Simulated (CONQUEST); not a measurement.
**Y3TlC under changes of volume**

One of the cells (23.670 Å³/atom); the others are scaled copies at fixed shape and fractional positions:

```
CELL_PARAMETERS angstrom
4.90973 0.00000 0.00000
0.00000 4.90973 0.00000
0.00000 0.00000 4.90973
ATOMIC_POSITIONS crystal
Tl 0.00000 0.00000 0.00000
Y 0.50000 0.00000 0.50000
Y 0.00000 0.50000 0.50000
Y 0.50000 0.50000 0.00000
C 0.50000 0.50000 0.50000
```

The cell comes from a database or a generator and needn't be the stable form of this composition.

| Item | Value |
| --- | --- |
| Program | CONQUEST 1.3 |
| Functional | PBE |
| Potentials or basis | PseudoDojo NC PBE, DZP, grid of 48 × 48 × 48 points |
| k mesh | 6 × 6 × 6 |
| Occupations | fermi-dirac, width 0.05 eV |
| Spin | no spin polarisation |

```tsv
volume (Å³/atom)	energy over the lowest point (meV/atom)	pressure (GPa)
22.250	34.79	6.9
22.723	17.42	4.7
23.197	6.67	2.8
23.670	0.94	1.0
24.144	0.00	-0.4
24.617	?	?
25.090	12.13	-3.4
```

Task: What does the run at 24.617 Å³/atom give?

Result: Energy over the lowest point 3.77 meV/atom; pressure -2.1 GPa.

Worked out: A Birch-Murnaghan fit of order 3 (a polynomial in V^(-2/3)) to the other rows has its minimum at 23.97 Å³/atom with B0 = V·E''(V) = 81 GPa and B' = 3.4. It gives 4.03 meV/atom at 24.617 Å³/atom, against the run's 3.77, and -dE/dV = -2.0 GPa, against -2.1.

Energies are extrapolated to zero smearing.

Caveats: the basis of atomic orbitals isn't converged, which shifts pressures, moduli and gaps.

Run times: 7 timed runs behind this (PBE equation of state) took 1.7 to 2.4 min of wall time each (median 1.9 min), on one thread of Intel Xeon 6975P-C (Granite Rapids). Launch command: `OMP_NUM_THREADS=1 Conquest`. The hosts were shared with other jobs.
